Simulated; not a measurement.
# B₂Cl₂H₆N₂: one molecule under many settings

Aim: run B₂Cl₂H₆N₂ under a spread of inputs, and see what each costs and gives.

Method: the settings change from run to run; program: unnamed code, Gaussian basis.

## 1. The relaxed structure

The structure was relaxed beforehand with PBE0-D4 in a triple-zeta def2 set.

SMILES `Cl[B@H-]1[NH2+][B@@H-](Cl)[NH2+]1`, 12 atoms, charge 0, spin multiplicity 1.

Atoms are counted from 1 here; the program's logs count them from 0.

Bond lengths: Cl1–B2 1.826 Å, B2–N3 1.588 Å, B2–N6 1.588 Å, B2–H7 1.198 Å, N3–B4 1.588 Å, N3–H8 1.015 Å, N3–H9 1.011 Å, B4–Cl5 1.826 Å, B4–N6 1.588 Å, B4–H10 1.198 Å, N6–H11 1.011 Å, N6–H12 1.015 Å. Angles: Cl1–B2–N3 112.8°, Cl1–B2–N6 112.8°, Cl1–B2–H7 114.1°, N3–B2–N6 91.4°, N3–B2–H7 111.9°, N6–B2–H7 111.9°, B2–N3–B4 87.1°, B2–N3–H8 113.3°, B2–N3–H9 116.5°, B4–N3–H8 113.3°, B4–N3–H9 116.5°, H8–N3–H9 108.9°, N3–B4–Cl5 112.8°, N3–B4–N6 91.4°, N3–B4–H10 111.9°, Cl5–B4–N6 112.8°, Cl5–B4–H10 114.1°, N6–B4–H10 111.9° and more.

## 2. wB97/ANO-RCC-VTZP

The input, in.yaml:

```yaml
crystal:
  periodic: [false, false, false]
  atoms:
    - {symbol: Cl, position_ang: [-1.077387, -2.043931, -1.225634]}
    - {symbol: B, position_ang: [-0.533829, -0.961153, 0.139943]}
    - {symbol: N, position_ang: [0.998326, -0.557989, 0.032652]}
    - {symbol: B, position_ang: [0.530116, 0.949519, 0.205206]}
    - {symbol: Cl, position_ang: [1.202894, 2.051082, -1.085761]}
    - {symbol: N, position_ang: [-0.984116, 0.548961, -0.055959]}
    - {symbol: H, position_ang: [-0.812246, -1.372509, 1.230020]}
    - {symbol: H, position_ang: [1.402132, -0.751725, -0.878266]}
    - {symbol: H, position_ang: [1.612484, -0.924370, 0.747147]}
    - {symbol: H, position_ang: [0.701138, 1.345270, 1.322852]}
    - {symbol: H, position_ang: [-1.664977, 0.905648, 0.600648]}
    - {symbol: H, position_ang: [-1.297735, 0.755796, -0.998947]}
basis:
  gaussian: {orbitals: ANO-RCC-VTZP}
hamiltonian: {xc: {name: wB97}}
output: {forces: true}
```

The run is started by

```console
> dft run in.yaml --threads 4 --pin off --events-out ev --progress --plain --max-ram 11315MiB
```

The log of the run (excerpt; [...] marks lines left out):

```text
Functional definition: wB97
  name "wB97"
  cite "Chai & Head-Gordon, J. Chem. Phys. 128, 084106 (2008) doi:10.1063/1.2834918"
  cite "Becke, J. Chem. Phys. 107, 8554 (1997) doi:10.1063/1.475007"
[...]
  # The coefficients of nought are those of the uniform gas.
[...]
      + integral(e_c_pw_opposite_spin*poly(b97_u_opposite, 1, cos1, cos2, cos3, cos4))
2022 factors; their error is unknown
666 factors; integrals over basis functions are off by at most 2.6e-5 eV
[...]
mean field -29563.00831308 eV, -1086.4205169789 hartree, gradient 4.7e-5 eV, S^2 0.000000; 0 other end points of the search recorded, 0 dependent functions left out
[...]
reference -29563.00829618 eV, -1086.4205163579 hartree; 32, 32 occupied and 240, 240 virtual orbitals, 2022 factors
Total energy: -29563.00829618 eV, -1086.4205163579 hartree
Relativity: scalar
Atom 0 at    -1.077387    -2.043931    -1.225634 Å, force    -0.003206    -0.009278    -0.044283 eV/Å
Atom 1 at    -0.533829    -0.961153     0.139943 Å, force    -0.076354    -0.131144     0.068538 eV/Å
Atom 2 at     0.998326    -0.557989     0.032652 Å, force     0.248558    -0.135829    -0.070214 eV/Å
Atom 3 at     0.530116     0.949519     0.205206 Å, force     0.069215     0.130172     0.077471 eV/Å
Atom 4 at     1.202894     2.051082    -1.085761 Å, force     0.007497     0.009881    -0.043619 eV/Å
Atom 5 at    -0.984116     0.548961    -0.055959 Å, force    -0.240673     0.136935    -0.092048 eV/Å
Atom 6 at    -0.812246    -1.372509     1.230020 Å, force    -0.007293    -0.009718     0.041751 eV/Å
Atom 7 at     1.402132    -0.751725    -0.878266 Å, force    -0.012095     0.005377     0.039116 eV/Å
Atom 8 at     1.612484    -0.924370     0.747147 Å, force    -0.019176     0.011670    -0.030462 eV/Å
Atom 9 at     0.701138     1.345270     1.322852 Å, force     0.003202     0.009106     0.042375 eV/Å
Atom 10 at    -1.664977     0.905648     0.600648 Å, force     0.022089    -0.011258    -0.028646 eV/Å
Atom 11 at    -1.297735     0.755796    -0.998947 Å, force     0.008235    -0.005912     0.040021 eV/Å
Dipole moment:    -0.017243    -0.002511     0.354498 e Å
```

It took 25 s on 4 threads of Arm Neoverse V1, shared host; peak memory 1.1 GiB.

Largest force 0.292 eV/Å, dipole 1.70 D.

## 3. CAM-B3LYP/aug-pcseg-2

Options: D4 dispersion, relativity set to none.

Edit in.yaml of step 2 so:

```diff
@@ -16,4 +16,4 @@
 basis:
-  gaussian: {orbitals: ANO-RCC-VTZP}
-hamiltonian: {xc: {name: wB97}}
+  gaussian: {orbitals: aug-pcseg-2}
+hamiltonian: {xc: {name: CAM-B3LYP}, dispersion: d4, pseudopotentials: {relativity: none}}
 output: {forces: true}
```

Launched as before.

The log of the run (excerpt; [...] marks lines left out):

```text
Functional definition: CAM-B3LYP
  name "CAM-B3LYP"
  cite "Yanai, Tew & Handy, Chem. Phys. Lett. 393, 51 (2004) doi:10.1016/j.cplett.2004.06.011"
  cite "Iikura, Tsuneda, Yanai & Hirao, J. Chem. Phys. 115, 3540 (2001) doi:10.1063/1.1383587"
  cite "Becke, Phys. Rev. A 38, 3098 (1988) doi:10.1103/PhysRevA.38.3098"
  cite "Lee, Yang & Parr, Phys. Rev. B 37, 785 (1988) doi:10.1103/PhysRevB.37.785"
  cite "Vosko, Wilk & Nusair, Can. J. Phys. 58, 1200 (1980) doi:10.1139/p80-159"
[...]
  # Exact exchange under (alpha + beta erf(omega r))/r, Becke's under what is left of 1/r.
[...]
1796 factors; their error is unknown
792 factors; integrals over basis functions are off by at most 2.2e-5 eV
[...]
mean field -29482.79377164 eV, -1083.4726869523 hartree, gradient 4.4e-5 eV, S^2 0.000000; 0 other end points of the search recorded, 0 dependent functions left out
[...]
Atom 2 at     0.998326    -0.557989     0.032652 Å, force     0.011057    -0.005421    -0.016440 eV/Å
Atom 3 at     0.530116     0.949519     0.205206 Å, force     0.000166     0.017765     0.217823 eV/Å
Atom 4 at     1.202894     2.051082    -1.085761 Å, force     0.037240     0.060787    -0.073115 eV/Å
Atom 5 at    -0.984116     0.548961    -0.055959 Å, force    -0.009423     0.005619    -0.017324 eV/Å
Atom 6 at    -0.812246    -1.372509     1.230020 Å, force     0.036901     0.054244    -0.147930 eV/Å
Atom 7 at     1.402132    -0.751725    -0.878266 Å, force    -0.016207     0.006941     0.060360 eV/Å
Atom 8 at     1.612484    -0.924370     0.747147 Å, force    -0.029504     0.017667    -0.037681 eV/Å
Atom 9 at     0.701138     1.345270     1.322852 Å, force    -0.022329    -0.052144    -0.151582 eV/Å
Atom 10 at    -1.664977     0.905648     0.600648 Å, force     0.033074    -0.017161    -0.034913 eV/Å
Atom 11 at    -1.297735     0.755796    -0.998947 Å, force     0.010268    -0.007778     0.061542 eV/Å
Dipole moment:    -0.017354    -0.002527     0.356792 e Å
```

It took 21 s on 4 threads of Arm Neoverse V1, shared host; peak memory 3 GiB.

Largest force 0.219 eV/Å, dipole 1.72 D.

## 4. B97/6-31++G**

This run has a point charge of 1.00 e beside it.

Edit in.yaml of step 3 so:

```diff
@@ -16,4 +16,4 @@
 basis:
-  gaussian: {orbitals: aug-pcseg-2}
-hamiltonian: {xc: {name: CAM-B3LYP}, dispersion: d4, pseudopotentials: {relativity: none}}
+  gaussian: {orbitals: "6-31++G**", point_charges: [{charge: 1.00, position_ang: [5.586, -0.420, -0.594]}]}
+hamiltonian: {xc: {name: B97}}
 output: {forces: true}
```

The command is unchanged.

The log of the run (excerpt; [...] marks lines left out):

```text
Functional definition: B97
  name "B97"
  cite "Becke, J. Chem. Phys. 107, 8554 (1997) doi:10.1063/1.475007"
[...]
      + integral(e_c_pw_opposite_spin*poly(b97_u_opposite, cos0, cos1, cos2))
1412 factors; integrals over basis functions are off by at most 1.1e-3 eV
[...]
mean field -29476.00848474 eV, -1083.2233322581 hartree, gradient 6.0e-5 eV, S^2 0.000000; 0 other end points of the search recorded, 0 dependent functions left out
[...]
reference -29476.00854275 eV, -1083.2233343897 hartree; 32, 32 occupied and 126, 126 virtual orbitals, 1412 factors
Total energy: -29476.00854275 eV, -1083.2233343897 hartree
Atom 0 at    -1.077387    -2.043931    -1.225634 Å, force    -0.007069    -0.190690    -0.200228 eV/Å
Atom 1 at    -0.533829    -0.961153     0.139943 Å, force    -0.496405    -0.197477     0.254351 eV/Å
Atom 2 at     0.998326    -0.557989     0.032652 Å, force     0.505292     0.012098    -0.063742 eV/Å
Atom 3 at     0.530116     0.949519     0.205206 Å, force    -0.363002     0.098198     0.420064 eV/Å
Atom 4 at     1.202894     2.051082    -1.085761 Å, force     0.380330     0.247404    -0.318739 eV/Å
Atom 5 at    -0.984116     0.548961    -0.055959 Å, force     0.240692     0.029083    -0.014531 eV/Å
Atom 6 at    -0.812246    -1.372509     1.230020 Å, force     0.065533     0.012192    -0.011383 eV/Å
Atom 7 at     1.402132    -0.751725    -0.878266 Å, force    -0.066710    -0.105420    -0.242974 eV/Å
Atom 8 at     1.612484    -0.924370     0.747147 Å, force    -0.004510    -0.148342     0.266153 eV/Å
Atom 9 at     0.701138     1.345270     1.322852 Å, force     0.062352    -0.003991    -0.015303 eV/Å
Atom 10 at    -1.664977     0.905648     0.600648 Å, force    -0.195570     0.095019     0.169474 eV/Å
Atom 11 at    -1.297735     0.755796    -0.998947 Å, force    -0.156675     0.060991    -0.199657 eV/Å
Dipole moment:    -0.289330     0.007376     0.367768 e Å
```

It took 6.5 s on 4 threads of Arm Neoverse V1, shared host.

Largest force 0.592 eV/Å, dipole 2.25 D.

## 5. wB97/aug-cc-pVTZ

Options: charge -1, multiplicity 2, restricted open-shell orbitals, atoms shaken by 0.03 Å, a point charge of -1.00 e beside it, relativity set to scalar, the search for lower states set to full.

The input, in.yaml:

```yaml
crystal:
  periodic: [false, false, false]
  atoms:
    - {symbol: Cl, position_ang: [-1.073734, -2.021206, -1.209948]}
    - {symbol: B, position_ang: [-0.484936, -0.954980, 0.157586]}
    - {symbol: N, position_ang: [0.977427, -0.522648, 0.020641]}
    - {symbol: B, position_ang: [0.570822, 0.994063, 0.170180]}
    - {symbol: Cl, position_ang: [1.181072, 2.112182, -1.105176]}
    - {symbol: N, position_ang: [-0.964024, 0.547993, -0.045845]}
    - {symbol: H, position_ang: [-0.764133, -1.406229, 1.229255]}
    - {symbol: H, position_ang: [1.387291, -0.779938, -0.871485]}
    - {symbol: H, position_ang: [1.649844, -0.956056, 0.820447]}
    - {symbol: H, position_ang: [0.696008, 1.349265, 1.292982]}
    - {symbol: H, position_ang: [-1.705999, 0.892029, 0.562730]}
    - {symbol: H, position_ang: [-1.281064, 0.743305, -0.966568]}
basis:
  gaussian: {orbitals: aug-cc-pVTZ, point_charges: [{charge: -1.00, position_ang: [4.811, -0.764, -0.088]}]}
total_charge: -1
magnetization: {spin_polarized: false, initial_magnetization: 1}
hamiltonian: {xc: {name: wB97}, pseudopotentials: {relativity: scalar}}
scf: {lower_state_search: full}
```

Launched as before.

The log of the run (excerpt; [...] marks lines left out):

```text
Functional definition: wB97
  name "wB97"
  cite "Chai & Head-Gordon, J. Chem. Phys. 128, 084106 (2008) doi:10.1063/1.2834918"
  cite "Becke, J. Chem. Phys. 107, 8554 (1997) doi:10.1063/1.475007"
[...]
  # The coefficients of nought are those of the uniform gas.
[...]
      + integral(e_c_pw_opposite_spin*poly(b97_u_opposite, 1, cos1, cos2, cos3, cos4))
1952 factors; their error is unknown
927 factors; integrals over basis functions are off by at most 3.1e-5 eV
[...]
mean field -29550.32904835 eV, -1085.9545625944 hartree, gradient 1.5e-5 eV, S^2 0.750000; 14 other end points of the search recorded, 0 dependent functions left out
reference -29550.32904878 eV, -1085.9545626101 hartree; 33, 32 occupied and 389, 390 virtual orbitals, 1952 factors
Total energy: -29550.32904878 eV, -1085.9545626101 hartree
Relativity: scalar
```

Wall time 4.3 min (4 threads of Arm Neoverse V1, shared host); peak memory 4.1 GiB.

[end of part 1 of 2]
